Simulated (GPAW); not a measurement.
Crystal: AlFe3B.

```
CELL_PARAMETERS angstrom
3.82232 0.00000 0.00000
0.00000 3.82232 0.00000
0.00000 0.00000 3.82232
ATOMIC_POSITIONS crystal
Fe 0.00000 0.00000 0.50000
Fe 0.00000 0.50000 0.00000
Fe 0.50000 0.00000 0.00000
Al 0.50000 0.50000 0.50000
B 0.00000 0.00000 0.00000
```

The cell comes from a database or a generator and needn't be the stable form of this composition.

* Program: GPAW 26.7.0
* Task: relaxation of cell and atoms
* Functional: PBEsol
* Dispersion: D3(BJ)+ATM
* Potentials or basis: PAW data sets generated in the run's folder for this functional
* Cutoff: 800 eV
* Basis: pw
* k mesh: 6 × 6 × 6
* Occupations: fermi-dirac, width 0.05 eV
* Spin: collinear spin, ferromagnetic start
* Starting moments: [3.0, 3.0, 3.0, 0.0, 0.0] μB

At the start: pressure -9.1 GPa; volume 11.17 Å³/atom.

**Question.** How do energy, volume and symmetry change on relaxing?

**Answer.** Over 4 steps the energy falls by 13.1 meV/atom and the volume is 10.67 Å³/atom (-4.5 %); space group Pm-3m (No. 221, to 0.05 Å); moment 4.01 μB per cell.

The path:
| step | energy change (eV) | largest force (eV/Å) | pressure (GPa) | volume (Å³) |
| --- | --- | --- | --- | --- |
| 1 | 0.0000 | 0.0000 | -9.08 | 55.84 |
| 2 | -0.0152 | 0.0000 | -8.10 | 55.54 |
| 3 | -0.0651 | 0.0000 | 0.48 | 53.21 |
| 4 | -0.0656 | 0.0000 | -0.02 | 53.33 |

Final structure:
```
Fe Al B
1.0
     3.76417    0.00000    0.00000
     0.00000    3.76417    0.00000
     0.00000    0.00000    3.76417
Fe Al B
3 1 1
Direct
  0.00000 0.00000 0.50000
  0.00000 0.50000 0.00000
  0.50000 0.00000 0.00000
  0.50000 0.50000 0.50000
  0.00000 0.00000 0.00000
```

Caveat: each step starts from the last one's moments, so a moment once lost doesn't come back; the real-space grid changes only in steps as the cell moves; pairwise dispersion overbinds metals, which lowers pressure and volume.

Run time: the GPAW run behind this (5 atoms in its input) took 4.9 min of wall time on one thread of Intel Xeon Platinum 8259CL (Skylake/Cascade Lake). The host was shared with other jobs.
